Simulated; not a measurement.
# BiAsSe: from a guess to a relaxed structure

The task: take a trial cell of BiAsSe to zero force and stress.

Method: DFT PBE, scalar-relativistic, plane waves, PAW.

## 1. The structure to begin with

It takes space group P3m1 (No. 156, trigonal). The conventional cell has a = 3.352 Å, b = 3.352 Å, c = 8.219 Å, α = 90.00°, β = 90.00°, γ = 120.00°. Bi (site symmetry 3m) is surrounded by 6 Bi at 3.35 Å and 3 As at 3.37 Å and 3 Se at 3.43 Å. Around As (site symmetry 3m) lie 3 Se at 3.27 Å and 6 As at 3.35 Å and 3 Bi at 3.37 Å. Around Se (site symmetry 3m) lie 3 As at 3.27 Å and 6 Se at 3.35 Å and 3 Bi at 3.43 Å.

As a file:

```xyz
3
Lattice="3.3523 0.0000 0.0000 -1.6762 2.9032 0.0000 0.0000 0.0000 8.2191" Properties=species:S:1:pos:R:3 pbc="T T T"
Bi    0.0000    1.9355    0.0243
As    0.0000    0.0000    2.7777
Se    1.6762    0.9677    5.4172
```

A structure generator made this guess: species swapped into a database cell of PdPtAu (P3m1, No. 156), with As on the Pd sites, Se on the Pt sites and Bi on the Au sites. The dimensions are guesses.

## 2. The guess as it stands, on a coarse mesh

input.yaml

```yaml
crystal:
  lattice:
    - [3.35232333, 0.0, 0.0]
    - [-1.67616167, 2.90319717, 0.0]
    - [0.0, 0.0, 8.21914708]
  atoms:
    - { symbol: Bi, position: [0.33333333, 0.66666667, 0.002954] }
    - { symbol: As, position: [0.0, 0.0, 0.337955] }
    - { symbol: Se, position: [0.66666667, 0.33333333, 0.659091] }
basis:
  ecutwfc: 420
kpoints:
  mp_grid: { grid: [6, 6, 2] }
hamiltonian:
  xc: pbe
scf:
  occupations: { method: gaussian, width: 0.1 }
  lower_state_search: "off"
output:
  forces: true
  stress: true
  eigenvalues: true
```

Run with:

```console
$ dft run input.yaml --threads 1 --pin off --max-ram 2560MiB --backend cpu --events-out ev --progress --plain --runs-dir out
```

Log (excerpt; [...] marks lines left out):

```text
Warning: RAYON_NUM_THREADS=1 ignored (pool sized by the plan → 1); use --threads N
[...]
Pseudopotentials: kind: paw
Pseudopotential: Bi, paw, valence charge 15, recommended cutoff 420 eV (normal), Bi.paw
Pseudopotential: As, paw, valence charge 15, recommended cutoff 420 eV (normal), As.paw
Pseudopotential: Se, paw, valence charge 16, recommended cutoff 420 eV (normal), Se.paw
Functional definition: PBE
[...]
Crystal: 3 atoms, lattice volume = 79.992 Å³
Basis set: ecut = 420 eV, 1587 PW (Γ), exchange–correlation on 48×48×120 points (8 copies of the dense FFT grid, shifted against one another)
Bands: 28, of which v1, the nominal top of the filled ones, is band 23 counted from 1 (22 counted from 0)
[...]
SCF iter   8: F=-22720.163642 eV  HF=-22720.163642 eV  |F-HF|=2.42e-8  |Δ(HF+E_count)|=   1.43e-7  Δρ=7.16e-6  dr2=6.15e-8  ethr=2.17e-10  ⟨swp⟩=7.7  Hψ=1689  notcnv=0
[...]
SCF converged after 8 iterations
Free energy (F): -22720.163642 eV
[...]
E sigma→0 (E₀):  -22720.156488 eV
Entropy (-TS):   -0.014306 eV (-4.769 meV/atom)
Fermi energy:    9.710736 eV
[...]
--- Forces (eV/Å), atoms counted from 1 ---
  atom   1  Bi     0.00000000    -0.00000000     0.11761996
  atom   2  As    -0.00000000     0.00000000     0.12882957
  atom   3  Se    -0.00000000    -0.00000000    -0.24644428
[...]
--- Stress (GPa, compression-positive) ---
       -1.776649       0.000000       0.000000
        0.000000      -1.776649      -0.000000
       -0.000000      -0.000000     -10.405636
  P = ⅓ Tr σ = -4.6530 GPa (-46.530 kbar)
--- Band table (eV; the first three rows and the last of 14) ---
[...]
```

Wall time 3.5 s (1 thread of Intel Xeon at 2.70GHz, shared host); peak memory 0.36 GiB.

The probe gives pressure -4.7 GPa, largest force 0.25 eV/Å, gap on this mesh none (metal). A guess like this is first relaxed loosely on the coarse mesh.

## 3. A loose first relaxation

input.yaml, as its differences from that of step 2:

```diff
@@ -22 +22,6 @@
   eigenvalues: true
+relax:
+  adjacent_minimum: "off"
+  f_tol: 0.04
+  max_steps: 70
+  cell: { stress_tol: 0.4 }
```

Run with:

```console
$ dft run input.yaml --threads 1 --pin off --max-ram 2560MiB --backend cpu --events-out ev --progress --plain --runs-dir out
```

Log:

```text
Warning: RAYON_NUM_THREADS=1 ignored (pool sized by the plan → 1); use --threads N
Engine: dft, x86_64-unknown-linux-gnu
Pseudopotentials: kind: paw
Pseudopotential: Bi, paw, valence charge 15, recommended cutoff 420 eV (normal), Bi.paw
Pseudopotential: As, paw, valence charge 15, recommended cutoff 420 eV (normal), As.paw
Pseudopotential: Se, paw, valence charge 16, recommended cutoff 420 eV (normal), Se.paw
Functional definition: PBE
  parameter kappa = 0.804
  parameter beta = 0.06672455060314922
  exchange = pbe_x(kappa = kappa, mu = beta*pi^2/3)
  correlation = pbe_c(beta = beta)
Crystal: 3 atoms, lattice volume = 79.992 Å³
Basis set: ecut = 420 eV, 1587 PW (Γ), exchange–correlation on 48×48×120 points (8 copies of the dense FFT grid, shifted against one another)
Bands: 28, of which v1, the nominal top of the filled ones, is band 23 counted from 1 (22 counted from 0)
Symmetry: 6 space group operations
Space group: P3m1 (ITA 156), of the structure as read, at distance tolerance 4.3e-5 Å
k-points: 14 of 72 (time reversal used)
Non-local potential: Bi, projectors of the file, l = 0: 2, l = 1: 2, l = 2: 2, l = 3: 2
Non-local potential: As, projectors of the file, l = 0: 2, l = 1: 2, l = 2: 3, l = 3: 1
Non-local potential: Se, projectors of the file, l = 0: 2, l = 1: 2, l = 2: 3, l = 3: 1
PAW form: soft (Blöchl's): semilocal exchange-correlation on the pseudo side does not see the compensation charge
PAW one-centre angular grid: Bi, 590 points (default); XC on 64 Gauss nodes
PAW one-centre angular grid: As, 590 points (default); XC on 64 Gauss nodes
PAW one-centre angular grid: Se, 590 points (default); XC on 64 Gauss nodes
Initial density: superposition of atomic densities (neutral atoms: chi_scale 0, normalization atom), corrected by the library's trained network
Initial wavefunctions: pseudopotential atomic-orbital guess
Functional: x = pbe(κ = 0.804, μ = 0.2195149727645171), c = pbe(β = 0.06672455060314922)
SCF iter   1: F=—  HF=-22720.176993 eV  |F-HF|=—  |Δ(HF+E_count)|=         —  Δρ=6.06e-3  dr2=1.30e-1  ethr=1.77e-3  ⟨swp⟩=6.6  Hψ=1650  notcnv=0
preconditioner: auto → Kerker (q_TF=auto, 2.488 Å⁻¹)  [metal: Δε(μ)=0.038 eV  Ē_g=8.454 eV  σ=0.100 eV  W_gap=0.21  n_scr=24 (ndim 8)  ℏωp=16.6 eV  f_vac=0.000  D(μ)=3.11/eV (n_scr^D=36)]
SCF iter   2: F=—  HF=-22720.167667 eV  |F-HF|=—  |Δ(HF+E_count)|=   9.33e-3  Δρ=3.19e-3  dr2=4.45e-2  ethr=2.83e-4  ⟨swp⟩=1.0  Hψ=504  notcnv=0
SCF iter   3: F=—  HF=-22720.163903 eV  |F-HF|=—  |Δ(HF+E_count)|=   3.76e-3  Δρ=6.52e-4  dr2=1.74e-3  ethr=9.68e-5  ⟨swp⟩=1.0  Hψ=382  notcnv=0
SCF iter   4: F=—  HF=-22720.163680 eV  |F-HF|=—  |Δ(HF+E_count)|=   2.22e-4  Δρ=3.98e-4  dr2=2.20e-4  ethr=3.78e-6  ⟨swp⟩=2.0  Hψ=558  notcnv=0
SCF iter   5: F=—  HF=-22720.163661 eV  |F-HF|=—  |Δ(HF+E_count)|=   1.97e-5  Δρ=1.21e-4  dr2=2.84e-5  ethr=4.78e-7  ⟨swp⟩=2.6  Hψ=608  notcnv=0
SCF iter   6: F=—  HF=-22720.163642 eV  |F-HF|=—  |Δ(HF+E_count)|=   1.91e-5  Δρ=5.76e-5  dr2=4.53e-6  ethr=6.18e-8  ⟨swp⟩=2.2  Hψ=634  notcnv=0
SCF iter   7: F=—  HF=-22720.163642 eV  |F-HF|=—  |Δ(HF+E_count)|=   6.22e-8  Δρ=1.68e-5  dr2=3.10e-7  ethr=9.84e-9  ⟨swp⟩=2.1  Hψ=641  notcnv=0
SCF iter   8: F=-22720.163642 eV  HF=-22720.163642 eV  |F-HF|=2.42e-8  |Δ(HF+E_count)|=   1.42e-7  Δρ=7.16e-6  dr2=6.15e-8  ethr=2.17e-10  ⟨swp⟩=7.7  Hψ=1689  notcnv=0
SCF 1 converged in 8 iterations: F = -22720.163642 eV  dr2 = 6.15e-8
relax step   1: F+E_penalty+E_count = -22720.16364156 eV  Δ(F+E_penalty+E_count) = +0.000e0 eV  max|allowed force component| = 2.464e-1 eV/Å  Δτ_max = 0.0000 Å  P = -4.653 GPa  Ω = 79.992 Å³  (8 SCF iters, dr2 threshold 1.00e-7 eV, accepted)
Crystal: 3 atoms, lattice volume = 75.287 Å³
Basis set: ecut = 420 eV, 1491 PW (Γ), exchange–correlation on 48×48×120 points (8 copies of the dense FFT grid, shifted against one another)
Initial density: handed on by an earlier stage of this run
Initial wavefunctions: those handed on with the density
iter 1 solved again at ethr=1.54e-4 eV; its pass at ethr=3.10e-3 eV (dr2=7.07e-2 eV) is discarded
SCF iter   1: F=—  HF=-22720.433670 eV  |F-HF|=—  |Δ(HF+E_count)|=         —  Δρ=4.21e-3  dr2=7.06e-2  ethr=1.54e-4  ⟨swp⟩=1.3  Hψ=2046  notcnv=0
preconditioner: auto → Kerker (q_TF=auto, 2.513 Å⁻¹)  [metal: Δε(μ)=0.017 eV  Ē_g=8.714 eV  σ=0.100 eV  W_gap=0.10  n_scr=24 (ndim 8)  ℏωp=17.1 eV  f_vac=0.000  D(μ)=2.82/eV (n_scr^D=24)]
SCF iter   2: F=—  HF=-22720.429877 eV  |F-HF|=—  |Δ(HF+E_count)|=   3.79e-3  Δρ=2.48e-3  dr2=2.62e-2  ethr=1.53e-4  ⟨swp⟩=1.0  Hψ=392  notcnv=0
SCF iter   3: F=—  HF=-22720.427982 eV  |F-HF|=—  |Δ(HF+E_count)|=   1.90e-3  Δρ=5.41e-4  dr2=1.22e-3  ethr=5.70e-5  ⟨swp⟩=1.6  Hψ=427  notcnv=0
SCF iter   4: F=—  HF=-22720.427529 eV  |F-HF|=—  |Δ(HF+E_count)|=   4.53e-4  Δρ=3.50e-4  dr2=1.51e-4  ethr=2.64e-6  ⟨swp⟩=2.0  Hψ=677  notcnv=0
SCF iter   5: F=—  HF=-22720.427512 eV  |F-HF|=—  |Δ(HF+E_count)|=   1.72e-5  Δρ=9.65e-5  dr2=1.46e-5  ethr=3.29e-7  ⟨swp⟩=2.0  Hψ=683  notcnv=0
SCF iter   6: F=—  HF=-22720.427508 eV  |F-HF|=—  |Δ(HF+E_count)|=   3.56e-6  Δρ=3.57e-5  dr2=1.53e-6  ethr=3.17e-8  ⟨swp⟩=2.0  Hψ=710  notcnv=0
SCF iter   7: F=—  HF=-22720.427508 eV  |F-HF|=—  |Δ(HF+E_count)|=   9.04e-8  Δρ=1.37e-5  dr2=2.41e-7  ethr=6.52e-10  ⟨swp⟩=6.9  Hψ=2014  notcnv=0
SCF iter   8: F=-22720.427508 eV  HF=-22720.427508 eV  |F-HF|=8.08e-10  |Δ(HF+E_count)|=   1.57e-7  Δρ=5.93e-6  dr2=3.44e-8  ethr=5.23e-10  ⟨swp⟩=4.6  Hψ=1409  notcnv=0
SCF 2 converged in 8 iterations: F = -22720.427508 eV  dr2 = 3.44e-8
relax step   2: F+E_penalty+E_count = -22720.42750787 eV  Δ(F+E_penalty+E_count) = -2.639e-1 eV  max|allowed force component| = 5.300e-1 eV/Å  Δτ_max = 0.0324 Å  P = -2.385 GPa  Ω = 75.287 Å³  energy of the carried Pulay correction = +6.955e-4 eV  (8 SCF iters, dr2 threshold 3.00e-7 eV, accepted)
Crystal: 3 atoms, lattice volume = 72.415 Å³
Basis set: ecut = 420 eV, 1453 PW (Γ), exchange–correlation on 48×48×120 points (8 copies of the dense FFT grid, shifted against one another)
iter 1 solved again at ethr=3.01e-4 eV; its pass at ethr=3.10e-3 eV (dr2=1.39e-1 eV) is discarded
SCF iter   1: F=—  HF=-22720.772926 eV  |F-HF|=—  |Δ(HF+E_count)|=         —  Δρ=6.68e-3  dr2=1.39e-1  ethr=3.01e-4  ⟨swp⟩=1.3  Hψ=2134  notcnv=0
preconditioner: auto → Resta (q_TF=auto, 2.530 Å⁻¹)  ε∞=4.8  [insulator: Δε(μ)=0.120 eV  Ē_g=8.971 eV  σ=0.100 eV  W_gap=0.51  n_scr=22 (ndim 8)  ℏωp=17.5 eV  f_vac=0.000  D(μ)=1.53/eV (n_scr^D=4)  ε∞_Penn≈4.8]
SCF iter   2: F=—  HF=-22720.757607 eV  |F-HF|=—  |Δ(HF+E_count)|=   1.53e-2  Δρ=3.08e-3  dr2=2.28e-2  ethr=3.01e-4  ⟨swp⟩=2.0  Hψ=438  notcnv=0
preconditioner: auto → Kerker (q_TF=auto, 2.530 Å⁻¹)  [metal: Δε(μ)=0.072 eV  Ē_g=8.983 eV  σ=0.100 eV  W_gap=0.36  n_scr=22 (ndim 8)  ℏωp=17.5 eV  f_vac=0.000  D(μ)=2.25/eV (n_scr^D=22)]
SCF iter   3: F=—  HF=-22720.755304 eV  |F-HF|=—  |Δ(HF+E_count)|=   2.30e-3  Δρ=9.41e-4  dr2=9.66e-4  ethr=4.95e-5  ⟨swp⟩=2.1  Hψ=684  notcnv=0
SCF iter   4: F=—  HF=-22720.755070 eV  |F-HF|=—  |Δ(HF+E_count)|=   2.34e-4  Δρ=5.48e-4  dr2=3.86e-4  ethr=2.10e-6  ⟨swp⟩=2.0  Hψ=680  notcnv=0
SCF iter   5: F=—  HF=-22720.755033 eV  |F-HF|=—  |Δ(HF+E_count)|=   3.71e-5  Δρ=2.14e-4  dr2=6.58e-5  ethr=8.39e-7  ⟨swp⟩=1.9  Hψ=424  notcnv=0
SCF iter   6: F=—  HF=-22720.755020 eV  |F-HF|=—  |Δ(HF+E_count)|=   1.31e-5  Δρ=5.70e-5  dr2=6.33e-6  ethr=1.43e-7  ⟨swp⟩=2.1  Hψ=639  notcnv=0
SCF iter   7: F=—  HF=-22720.755017 eV  |F-HF|=—  |Δ(HF+E_count)|=   2.47e-6  Δρ=2.09e-5  dr2=4.57e-7  ethr=1.38e-8  ⟨swp⟩=2.1  Hψ=650  notcnv=0
SCF iter   8: F=-22720.755017 eV  HF=-22720.755017 eV  |F-HF|=1.20e-8  |Δ(HF+E_count)|=   1.51e-7  Δρ=7.74e-6  dr2=7.71e-8  ethr=6.52e-10  ⟨swp⟩=6.6  Hψ=2058  notcnv=0
SCF 3 converged in 8 iterations: F = -22720.755017 eV  dr2 = 7.71e-8
relax step   3: F+E_penalty+E_count = -22720.75501700 eV  Δ(F+E_penalty+E_count) = -3.275e-1 eV  max|allowed force component| = 6.720e-1 eV/Å  Δτ_max = 0.0979 Å  P = -0.027 GPa  Ω = 72.415 Å³  energy of the carried Pulay correction = +1.141e-3 eV  (8 SCF iters, dr2 threshold 3.00e-7 eV, accepted)
[... from here on, the SCF cycles and remarks between the steps are left out ...]
relax step   4: F+E_penalty+E_count = -22721.13487385 eV  Δ(F+E_penalty+E_count) = -3.799e-1 eV  max|allowed force component| = 8.646e-1 eV/Å  Δτ_max = 0.1418 Å  P = +3.712 GPa  Ω = 70.424 Å³  energy of the carried Pulay correction = +1.460e-3 eV  (7 SCF iters, dr2 threshold 3.00e-7 eV, accepted)
relax step   5: F+E_penalty+E_count = -22721.06919092 eV  Δ(F+E_penalty+E_count) = +6.568e-2 eV  max|allowed force component| = 2.194e0 eV/Å  Δτ_max = 0.1957 Å  P = +9.378 GPa  Ω = 70.785 Å³  energy of the carried Pulay correction = +1.402e-3 eV  (9 SCF iters, dr2 threshold 3.00e-7 eV, rejected (line search))
relax step   6: F+E_penalty+E_count = -22721.30857456 eV  Δ(F+E_penalty+E_count) = -1.737e-1 eV  max|allowed force component| = 3.648e-1 eV/Å  Δτ_max = 0.0686 Å  P = +3.036 GPa  Ω = 72.825 Å³  energy of the carried Pulay correction = +1.077e-3 eV  (10 SCF iters, accepted)
relax step   7: F+E_penalty+E_count = -22721.39984165 eV  Δ(F+E_penalty+E_count) = -9.127e-2 eV  max|allowed force component| = 3.186e-1 eV/Å  Δτ_max = 0.0615 Å  P = +1.679 GPa  Ω = 75.453 Å³  energy of the carried Pulay correction = +6.703e-4 eV  (6 SCF iters, dr2 threshold 3.00e-7 eV, accepted)
relax step   8: F+E_penalty+E_count = -22721.43586018 eV  Δ(F+E_penalty+E_count) = -3.602e-2 eV  max|allowed force component| = 1.523e-1 eV/Å  Δτ_max = 0.0796 Å  P = -0.337 GPa  Ω = 78.470 Å³  energy of the carried Pulay correction = +2.205e-4 eV  (6 SCF iters, dr2 threshold 3.00e-7 eV, accepted)
relax step   9: F+E_penalty+E_count = -22721.44156445 eV  Δ(F+E_penalty+E_count) = -5.704e-3 eV  max|allowed force component| = 8.051e-2 eV/Å  Δτ_max = 0.0381 Å  P = -0.201 GPa  Ω = 78.481 Å³  energy of the carried Pulay correction = +2.189e-4 eV  (6 SCF iters, dr2 threshold 3.00e-7 eV, accepted)
relax step  10: F+E_penalty+E_count = -22721.44352492 eV  Δ(F+E_penalty+E_count) = -1.960e-3 eV  max|allowed force component| = 3.213e-2 eV/Å  Δτ_max = 0.0412 Å  P = -0.175 GPa  Ω = 79.016 Å³  energy of the carried Pulay correction = +1.409e-4 eV  (6 SCF iters, dr2 threshold 3.00e-7 eV, accepted)
Basis set: ecut = 420 eV, 1523 PW (Γ), exchange–correlation on 50×50×96 points (8 copies of the dense FFT grid, shifted against one another)
Initial wavefunctions: pseudopotential atomic-orbital guess (no wavefunctions were taken with the density)
iter 1 solved again at ethr=1.30e-7 eV; its pass at ethr=3.10e-3 eV (dr2=6.00e-5 eV) is discarded
SCF iter   1: F=—  HF=-22721.439589 eV  |F-HF|=—  |Δ(HF+E_count)|=         —  Δρ=8.72e-4  dr2=1.51e-5  ethr=1.30e-7  ⟨swp⟩=3.5  Hψ=2703  notcnv=0
preconditioner: auto → Resta (q_TF=auto, 2.493 Å⁻¹)  ε∞=4.4  [insulator: Δε(μ)=0.120 eV  Ē_g=9.085 eV  σ=0.100 eV  W_gap=0.60  n_scr=22 (ndim 8)  ℏωp=16.7 eV  f_vac=0.005  D(μ)=2.18/eV (n_scr^D=22)  ε∞_Penn≈4.4]
SCF iter   2: F=—  HF=-22721.443172 eV  |F-HF|=—  |Δ(HF+E_count)|=   3.58e-3  Δρ=4.41e-4  dr2=3.76e-6  ethr=3.29e-8  ⟨swp⟩=2.0  Hψ=481  notcnv=0
SCF iter   3: F=—  HF=-22721.444373 eV  |F-HF|=—  |Δ(HF+E_count)|=   1.20e-3  Δρ=3.27e-5  dr2=5.35e-8  ethr=8.18e-9  ⟨swp⟩=2.4  Hψ=604  notcnv=0
SCF iter   4: F=—  HF=-22721.444379 eV  |F-HF|=—  |Δ(HF+E_count)|=   6.19e-6  Δρ=2.49e-6  dr2=3.45e-9  ethr=1.16e-10  ⟨swp⟩=2.0  Hψ=712  notcnv=0
iter 5 did not close the SCF: its close was put off for the readings that it lacked (scf_convergence_deferred on its scf_iter line)
SCF iter   5: F=-22721.444379 eV  HF=-22721.444379 eV  |F-HF|=9.86e-10  |Δ(HF+E_count)|=   6.81e-9  Δρ=1.04e-6  dr2=8.31e-10  ethr=7.50e-12  ⟨swp⟩=2.0  Hψ=638  notcnv=0
SCF iter   6: F=-22721.444379 eV  HF=-22721.444379 eV  |F-HF|=3.27e-11  |Δ(HF+E_count)|=   1.10e-9  Δρ=2.81e-7  dr2=1.05e-10  ethr=1.81e-12  ⟨swp⟩=2.7  Hψ=1343  notcnv=0
SCF 11 converged in 6 iterations: F = -22721.444379 eV  dr2 = 1.05e-10
relax step  11: F+E_penalty+E_count = -22721.44437905 eV  Δ(F+E_penalty+E_count) = -8.541e-4 eV  max|allowed force component| = 3.224e-2 eV/Å  Δτ_max = 0.0000 Å  P = -0.152 GPa  Ω = 79.016 Å³  stress off target by 2.76e-1 GPa  SCF on the basis re-selected at this cell (its energy is not comparable with the rows above)  (6 SCF iters)
basis re-selected at this cell: Δ(F+E_penalty+E_count) = -8.541e-4 eV, ΔP = +0.023 GPa vs the last step (what re-selecting the basis moved, of the pressure what is left beyond the Pulay correction that the steps carried, after the strain that the cell walked since its last selection, with what the two solves' SCF thresholds leave and, on support functions, any second-order correction that the steps lacked; it is no measure of the basis error at this ecutwfc). The dense FFT grid was sized anew with the basis: this SCF ran on 25×25×48 points, the steps before it on 24×24×60, so part of this shift can come from that change (see relax.cell in the input reference). This SCF's stress stands 2.76e-1 GPa from its target on what of the cell is left free (relax.cell.stress_tol is 4.00e-1 GPa) and its largest allowed force component is 3.22e-2 eV/Å (relax.f_tol is 4.00e-2 eV/Å): within both
SCF converged after 6 iterations
Free energy (F): -22721.444379 eV
Harris-Foulkes:  -22721.444379 eV  (|F-HF|=3.27e-11)
Internal energy: -22721.433465 eV  (E = F + TS)
E sigma→0 (E₀):  -22721.438922 eV
Entropy (-TS):   -0.010914 eV (-3.638 meV/atom)
Fermi energy:    9.931417 eV
--- Per-component energies (eV) ---
  E_band       = -711.156343
  E_kinetic    = 520.254530
  E_local      = -5836.429171  (includes V_loc(G=0)·N_el)
  E_nonlocal   = -705.887611
  E_hartree    = 2732.727997
  E_xc         = -333.835546
  E_vxc        = -320.362845  (∫ρ·V_xc dr)
  E_paw        = -14408.798471  (= ΣΔE_a)
  E_vpaw       = 165.813351  (= ΣTr[D̂ρ^β])
  E_aug_tail   = -0.001032  (compensation charges beyond the density's cutoff)
  E_ewald      = -4689.464162
  E_smearing   = -0.010914  (= −TS)
  E_closure    = 0.000000  (closes the sum)
  Σ components = -22721.444379   (vs F -22721.444379, Δ=0.00e0)
--- Forces (eV/Å), atoms counted from 1 ---
  atom   1  Bi    -0.00000000     0.00000000     0.03224071
  atom   2  As    -0.00000000     0.00000000    -0.02532242
  atom   3  Se     0.00000000    -0.00000000    -0.00692097
  max |Σ_I F_I| component: 2.68e-6 eV/Å
--- Stress (GPa, compression-positive) ---
       -0.090644       0.000000      -0.000000
        0.000000      -0.090644      -0.000000
       -0.000000      -0.000000      -0.275994
  P = ⅓ Tr σ = -0.1524 GPa (-1.524 kbar)
--- Band table (eV; the first three rows and the last of 14) ---
  k-point 0: bands = ["-38.2390", "-38.2309", "-38.2309", "-38.2064", "-38.2064", "-26.3760", "-26.3710", "-26.3710", "-26.3615", "-26.3615", "-12.7859", "-12.7859", "-12.7418", "-12.6935", "-12.6935", "-5.1563", "-1.9820", "0.0481", "7.9110", "8.4451", "8.4944", "8.4944", "11.3410", "11.3410", "12.9563", "14.1796", "14.1796", "16.2730"]
  k-point 1: bands = ["-38.2390", "-38.2309", "-38.2309", "-38.2064", "-38.2064", "-26.3760", "-26.3710", "-26.3710", "-26.3615", "-26.3615", "-12.7859", "-12.7859", "-12.7416", "-12.6935", "-12.6935", "-5.0800", "-2.4936", "1.0044", "5.6761", "8.4848", "8.4848", "10.6290", "11.4563", "11.4563", "12.4527", "13.8960", "13.8960", "16.6157"]
  k-point 2: bands = ["-38.2389", "-38.2310", "-38.2309", "-38.2064", "-38.2061", "-26.3755", "-26.3715", "-26.3711", "-26.3615", "-26.3605", "-12.7901", "-12.7614", "-12.7256", "-12.7056", "-12.6963", "-4.8430", "-1.6750", "0.1576", "6.2143", "7.6618", "7.9411", "9.5039", "10.9646", "11.5285", "11.6492", "13.2872", "13.5639", "16.1049"]
  k-point 13: bands = ["-38.2384", "-38.2311", "-38.2311", "-38.2058", "-38.2057", "-26.3737", "-26.3727", "-26.3722", "-26.3595", "-26.3591", "-12.7403", "-12.7353", "-12.7253", "-12.7252", "-12.6777", "-2.9951", "-0.8757", "0.2672", "4.5579", "5.2777", "5.3029", "8.7113", "9.2265", "9.6913", "11.2758", "11.4837", "11.8270", "17.6129"]
--- Relaxed structure (10 steps of the walk, 9 accepted, 1 SCFs on fresh bases) ---
  F+E_penalty+E_count = -22721.44437905 eV   max|allowed force component| = 3.224e-2 eV/Å   (the final SCF, on the basis selected at the relaxed cell)
  cell:  # Å, volume = 79.0163 Å³
    - [3.626580005482235, 3.122919182899529e-9, -2.1976983351958936e-33]
    - [-1.8132900054456447, 3.1407104120428646, 2.136992399615999e-33]
    - [-5.388264815395004e-33, 2.939053535670003e-33, 6.937317118677753]
  atoms:
    - { symbol: Bi, position: [0.33333333333333326, 0.6666666666666665, 0.029913127173017726] }
    - { symbol: As, position: [3.744164299935378e-34, 1.474183104909756e-35, 0.37074771521291455] }
    - { symbol: Se, position: [0.6666666666666666, 0.3333333333333333, 0.5993391576140674] }
```

It took 59 s on 1 thread of Intel Xeon at 2.70GHz, shared host; peak memory 0.39 GiB.

The steps of the relaxation:

```csv
step,energy from step 1 (eV/cell),largest force component (eV/Å),pressure (GPa),volume (Å³)
1,0.0000,0.2464,-4.65,79.99
2,-0.2639,0.5300,-2.38,75.29
3,-0.5914,0.6720,-0.03,72.42
4,-0.9712,0.8646,3.71,70.42
5,-0.9055,2.1936,9.38,70.78
6,-1.1449,0.3648,3.04,72.82
7,-1.2362,0.3186,1.68,75.45
8,-1.2722,0.1523,-0.34,78.47
9,-1.2779,0.0805,-0.20,78.48
10,-1.2799,0.0321,-0.17,79.02
11,-1.2807,0.0322,-0.15,79.02
```

Step 1 is the start. Step 11 repeats the geometry before it on a plane-wave basis chosen anew for that cell, so its energy need not be comparable with the rows above. Step 5 was tried and not accepted.

|  | before | after | change |
| --- | --- | --- | --- |
| a (Å) | 3.352 | 3.627 | +8.2 % |
| b (Å) | 3.352 | 3.627 | +8.2 % |
| c (Å) | 8.219 | 6.937 | -15.6 % |
| volume (Å³/atom) | 26.66 | 26.34 | -1.2 % |
| shortest distance (Å) | 3.273 | 2.627 | -19.8 % |
| space group (0.01 Å) | P3m1 | P3m1 | same |

Forces and stress were held to the start's 6 operations: a distortion of lower symmetry was not tested.

(Continued in part 2 of 4.)
